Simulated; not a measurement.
# ZnAu: energies, forces and stress near the listed structure

Aim: see how energy, forces, stress and gap of ZnAu answer to moves of single atoms, swapped elements, other functionals. Nothing is relaxed unless a step says so.

Computed with an electronic-structure code (DFT PBE, scalar-relativistic, plane waves, PAW, unless a step's input says otherwise).

2 further runs of the same task are left out: 1 that didn't finish, 1 set aside as unsound or not needed.

## Step 1: The structure to begin with

The structure is cubic, space group Pm-3m (No. 221). The conventional cell has a = 3.147 Å, b = 3.147 Å, c = 3.147 Å, α = 90.00°, β = 90.00°, γ = 90.00°. Around Zn (site symmetry m-3m) lie 8 Au at 2.73 Å. Au (site symmetry m-3m) has 8 Zn at 2.73 Å as nearest neighbours.

As a file:

```cif
data_structure
_symmetry_space_group_name_H-M 'Pm-3m'
_symmetry_Int_Tables_number 221
_cell_length_a 3.1470
_cell_length_b 3.1470
_cell_length_c 3.1470
_cell_angle_alpha 90.000
_cell_angle_beta 90.000
_cell_angle_gamma 90.000
_cell_volume 31.17
loop_
_atom_site_label
_atom_site_type_symbol
_atom_site_symmetry_multiplicity
_atom_site_Wyckoff_symbol
_atom_site_fract_x
_atom_site_fract_y
_atom_site_fract_z
_atom_site_occupancy
Zn1 Zn 1 b 0.50000 0.50000 0.50000 1
Au1 Au 1 a 0.00000 0.00000 0.00000 1
```

The structure comes from the Crystallography Open Database.

## Step 2: Functional and cell changed: r2SCAN

Against the listed cell: strain xx, yy, zz, yz, xz, xy = -3.7, -3.7, -3.7, +0.0, +0.0, +0.0 %.

File input.yaml:

```yaml
crystal:
  lattice:
    - [3.02917632, 0.0, 0.0]
    - [0.0, 3.02917632, 0.0]
    - [0.0, 0.0, 3.02917632]
  atoms:
    - { symbol: Zn, position: [0.5, 0.5, 0.5] }
    - { symbol: Au, position: [0.0, 0.0, 0.0] }
basis:
  ecutwfc: 500
kpoints:
  mp_grid: { grid: [14, 14, 14] }
hamiltonian:
  xc: r2scan
scf:
  occupations: { method: gaussian, width: 0.1 }
output:
  forces: true
  stress: true
  eigenvalues: true
  populations: true
```

Run with:

```
$ dft run input.yaml --threads 1 --pin off --max-ram 1331MiB --backend cpu --events-out ev --progress --plain --runs-dir out
```

What it wrote, shortened:

```text
Warning: RAYON_NUM_THREADS=1 ignored (pool sized by the plan → 1); use --threads N
[...]
Pseudopotentials: kind: paw
Pseudopotential: Zn, paw, valence charge 12, recommended cutoff 500 eV (meta_gga), Zn.paw
Pseudopotential: Au, paw, valence charge 19, recommended cutoff 500 eV (meta_gga), Au.paw
Functional definition: r2SCAN
[...]
Crystal: 2 atoms, lattice volume = 27.795 Å³
Basis set: ecut = 500 eV, 739 PW (Γ), exchange–correlation on 96×96×96 points (64 copies of the dense FFT grid, shifted against one another)
Bands: 20, of which v1, the nominal top of the filled ones, is band 16 counted from 1 (15 counted from 0)
Symmetry: 48 space group operations
Space group: Pm-3m (ITA 221), of the structure as read, at distance tolerance 3.0e-5 Å
k-points: 120 of 2744
[...]
SCF iter   1: F=—  HF=-16489.423881 eV  |F-HF|=—  |Δ(HF+E_count)|=         —  Δρ=1.95e-2  dr2=6.78e-2  dr2_τ=1.23e-2  ethr=1.77e-3  ⟨swp⟩=5.0  Hψ=10140  notcnv=0
[...]
SCF iter   7: F=-16489.414338 eV  HF=-16489.414338 eV  |F-HF|=9.26e-9  |Δ(HF+E_count)|=   1.65e-7  Δρ=1.05e-5  dr2=2.45e-8  dr2_τ=3.96e-10  ethr=3.23e-10  ⟨swp⟩=7.5  Hψ=12068  notcnv=0
[...]
SCF converged after 7 iterations
Free energy (F): -16489.414338 eV
[...]
E sigma→0 (E₀):  -16489.412658 eV
Entropy (-TS):   -0.003361 eV (-1.680 meV/atom)
Fermi energy:    19.710391 eV
[...]
--- Forces (eV/Å), atoms counted from 1 ---
  atom   1  Zn     0.00000000    -0.00000000    -0.00000000
  atom   2  Au    -0.00000000     0.00000000    -0.00000000
[...]
--- Stress (GPa, compression-positive) ---
       21.420272       0.000000       0.000000
        0.000000      21.420272       0.000000
        0.000000       0.000000      21.420272
  P = ⅓ Tr σ = 21.4203 GPa (214.203 kbar)
--- Band table (eV; the first three rows and the last of 120) ---
  k-point 0: bands = ["-89.1959", "-40.0276", "-40.0276", "-40.0276", "7.4482", "10.4581", "10.4581", "11.5139", "11.5139", "11.5139", "13.4372", "13.4372", "15.4362", "15.4362", "15.4362", "25.0904", "25.0904", "25.0904", "30.7205", "32.9936"]
[...]
--- Löwdin populations: 2 sites ---
  site symbol       q [e]
     0     Zn     11.1282
     1     Au     19.1646
  spilling = 0.022815 (of n_electrons = 31.000000)
```

It took 12 s on 1 thread of an Arm CPU, shared host; peak memory 0.4 GiB.

Per atom:

```
atom  Löwdin electrons
 Zn1             11.13
 Au2             19.16
```

The Löwdin counts miss 0.71 of the 31 electrons, which the atomic orbitals do not span, so they are no charges.

## Step 3: A run with other settings

input.yaml: that of step 2 with these lines changed.

```diff
@@ -10,2 +10,3 @@
   ecutwfc: 500
+  ecutrho_ratio: 0
 kpoints:
@@ -16,6 +17,6 @@
   occupations: { method: gaussian, width: 0.1 }
+  max_iter: 75
 output:
   forces: true
+  eigenvalues: true
   stress: true
-  eigenvalues: true
-  populations: true
```

Run with:

```
$ dft run input.yaml --threads 1 --pin off --max-ram 1331MiB --backend cpu --events-out ev --progress --plain --runs-dir out
```

What it wrote:

```text
Error: invalid value for `basis.ecutrho_ratio`: must be in [1, 1024]; got 0
```

Wall time 0.22 s (1 thread, shared host); peak memory 0.08 GiB.

## Step 4: Reading the log

The program refused the input before any cycle. Its message: «invalid value for `basis.ecutrho_ratio`: must be in [1, 1024]; got 0»

Look at the input: basis.ecutrho_ratio is 0. A value lies outside the range that the key allows.

What to do: delete basis.ecutrho_ratio (the default then holds).

## Step 5: Substitution of an element: Au → Re, first probe

The change: Re takes all sites of Au, and lengths are scaled by 1.035 as a first guess of the size; strain xx, yy, zz, yz, xz, xy = -0.2, -0.2, -0.2, +0.0, +0.0, +0.0 %.

File input.yaml:

```yaml
crystal:
  lattice:
    - [3.2503306472, 0.0, 0.0]
    - [0.0, 3.2503306472, 0.0]
    - [0.0, 0.0, 3.2503306472]
  atoms:
    - { symbol: Zn, position: [0.5, 0.5, 0.5] }
    - { symbol: Re, position: [0.0, 0.0, 0.0] }
basis:
  ecutwfc: 420
kpoints:
  mp_grid: { grid: [6, 6, 6] }
hamiltonian:
  xc: pbe
scf:
  occupations: { method: gaussian, width: 0.1 }
output:
  forces: true
  stress: true
  eigenvalues: true
```

Run with:

```
$ dft run input.yaml --threads 1 --pin off --max-ram 1331MiB --backend cpu --events-out ev --progress --plain --runs-dir out
```

What it wrote, shortened:

```text
[...]
SCF converged after 6 iterations
Free energy (F): -14185.240464 eV
[...]
E sigma→0 (E₀):  -14185.235044 eV
Entropy (-TS):   -0.010840 eV (-5.420 meV/atom)
Fermi energy:    14.427228 eV
[...]
--- Forces (eV/Å), atoms counted from 1 ---
  atom   1  Zn     0.00000000    -0.00000000     0.00000000
  atom   2  Re    -0.00000000     0.00000000    -0.00000000
[...]
--- Stress (GPa, compression-positive) ---
      -26.885035       0.000000       0.000000
        0.000000     -26.885035       0.000000
        0.000000       0.000000     -26.885035
  P = ⅓ Tr σ = -26.8850 GPa (-268.850 kbar)
--- Band table (eV; the first three rows and the last of 20) ---
  k-point 0: bands = ["-65.5709", "-27.3477", "-27.3477", "-27.3477", "5.4389", "7.3668", "7.3668", "7.7982", "7.7982", "7.7982", "12.1497", "12.1497", "15.2893", "15.2893", "15.2893", "20.0773", "20.0773", "20.0773"]
[...]
```

Run time: 1.1 s. Hardware: 1 thread of an Arm CPU, shared host; peak memory 0.28 GiB.

## Step 6: Substitution of an element: Au → Re

input.yaml: that of step 5 with these lines changed.

```diff
@@ -11,3 +11,3 @@
 kpoints:
-  mp_grid: { grid: [6, 6, 6] }
+  mp_grid: { grid: [14, 14, 14] }
 hamiltonian:
@@ -20 +20,5 @@
   eigenvalues: true
+  write_density: true
+  write_potential: true
+  elf: true
+  volumetric_format: npy
```

Run with:

```
$ dft run input.yaml --threads 1 --pin off --max-ram 1331MiB --backend cpu --events-out ev --progress --plain --runs-dir out
```

What it wrote, shortened:

```text
Warning: RAYON_NUM_THREADS=1 ignored (pool sized by the plan → 1); use --threads N
[...]
[... 1 set-up line as earlier in the session ...]
Pseudopotential: Zn, paw, valence charge 12, recommended cutoff 420 eV (normal), Zn.paw
Pseudopotential: Re, paw, valence charge 15, recommended cutoff 420 eV (normal), Re.paw
Functional definition: PBE
[...]
Crystal: 2 atoms, lattice volume = 34.339 Å³
Basis set: ecut = 420 eV, 691 PW (Γ), exchange–correlation on 48×48×48 points (8 copies of the dense FFT grid, shifted against one another)
Bands: 18, of which v1, the nominal top of the filled ones, is band 14 counted from 1 (13 counted from 0)
[... 1 set-up line as earlier in the session ...]
Space group: Pm-3m (ITA 221), of the structure as read, at distance tolerance 3.3e-5 Å
k-points: 120 of 2744
[...]
SCF iter   1: F=—  HF=-14185.284252 eV  |F-HF|=—  |Δ(HF+E_count)|=         —  Δρ=5.60e-3  dr2=4.48e-3  ethr=1.77e-3  ⟨swp⟩=5.0  Hψ=9958  notcnv=0
[...]
SCF iter   6: F=-14185.284132 eV  HF=-14185.284132 eV  |F-HF|=3.14e-9  |Δ(HF+E_count)|=   2.83e-7  Δρ=8.51e-6  dr2=9.64e-9  ethr=3.70e-10  ⟨swp⟩=8.8  Hψ=13674  notcnv=0
[...]
SCF converged after 6 iterations
Free energy (F): -14185.284132 eV
[...]
E sigma→0 (E₀):  -14185.278545 eV
Entropy (-TS):   -0.011175 eV (-5.588 meV/atom)
Fermi energy:    14.305511 eV
[...]
--- Forces (eV/Å), atoms counted from 1 ---
  atom   1  Zn     0.00000000     0.00000000     0.00000000
  atom   2  Re    -0.00000000     0.00000000     0.00000000
[...]
--- Stress (GPa, compression-positive) ---
      -27.015109       0.000000       0.000000
        0.000000     -27.015109       0.000000
        0.000000       0.000000     -27.015109
  P = ⅓ Tr σ = -27.0151 GPa (-270.151 kbar)
--- Band table (eV; the first three rows and the last of 120) ---
  k-point 0: bands = ["-65.5669", "-27.3421", "-27.3421", "-27.3421", "5.4373", "7.3567", "7.3567", "7.7870", "7.7870", "7.7870", "12.1617", "12.1617", "15.2931", "15.2931", "15.2931", "20.0720", "20.0720", "20.0720"]
[...]
```

Wall time 5.9 s (1 thread of an Arm CPU, shared host); peak memory 0.34 GiB.

Density in a lattice plane of the grid's cell (edges 3.25 and 3.25 Å, at 0.000 of the third edge), which holds Re.

Ten even steps from ' ' (0.15 e/Å³) to '@' (6.81 e/Å³):
```
@@@@@@%%**==::..                  ..::==**%%@@@@
@@@@%%##++--..                      ..--++##%%@@
####**++--::..                      ..::--++**##
++==--::....                          ....::--==
::::....                                  ....::
                                                
                                                
                                                
                                                
                                                
                                                
                                                
                                                
                                                
::::....                                  ....::
++==--::....                          ....::--==
####**++--::..                      ..::--++**##
@@@@%%##++--..                      ..--++##%%@@
@@@@@@%%**==::..                  ..::==**%%@@@@
@@@@@@@@**==::..                  ..::==**@@@@@@
```
Columns run along the first of these edges and rows up along the second, over one cell in 24 and 20 even steps from the bottom left corner. Atoms in the plane (fractional): Re at (0.00, 0.00).

ELF in the same plane.

Values, 12 rows by 12 columns:
```
0.53 0.66 0.69 0.45 0.27 0.34 0.41 0.34 0.27 0.45 0.69 0.66
0.72 0.69 0.55 0.31 0.25 0.33 0.39 0.33 0.25 0.31 0.55 0.69
0.52 0.45 0.31 0.23 0.25 0.31 0.34 0.31 0.25 0.23 0.31 0.45
0.29 0.27 0.25 0.25 0.28 0.29 0.29 0.29 0.28 0.25 0.25 0.27
0.35 0.34 0.33 0.31 0.29 0.26 0.25 0.26 0.29 0.31 0.33 0.34
0.42 0.41 0.39 0.34 0.29 0.25 0.24 0.25 0.29 0.34 0.39 0.41
0.35 0.34 0.33 0.31 0.29 0.26 0.25 0.26 0.29 0.31 0.33 0.34
0.29 0.27 0.25 0.25 0.28 0.29 0.29 0.29 0.28 0.25 0.25 0.27
0.52 0.45 0.31 0.23 0.25 0.31 0.34 0.31 0.25 0.23 0.31 0.45
0.72 0.69 0.55 0.31 0.25 0.33 0.39 0.33 0.25 0.31 0.55 0.69
0.53 0.66 0.69 0.45 0.27 0.34 0.41 0.34 0.27 0.45 0.69 0.66
0.23 0.53 0.72 0.52 0.29 0.35 0.42 0.35 0.29 0.52 0.72 0.53
```
Columns run along the first of these edges and rows up along the second, over one cell in 12 and 12 even steps from the bottom left corner. Atoms in the plane (fractional): Re at (0.00, 0.00).

Both are smooth fields of the valence electrons: close to the nuclei they are not physical.

(Continued in part 2 of 2.)
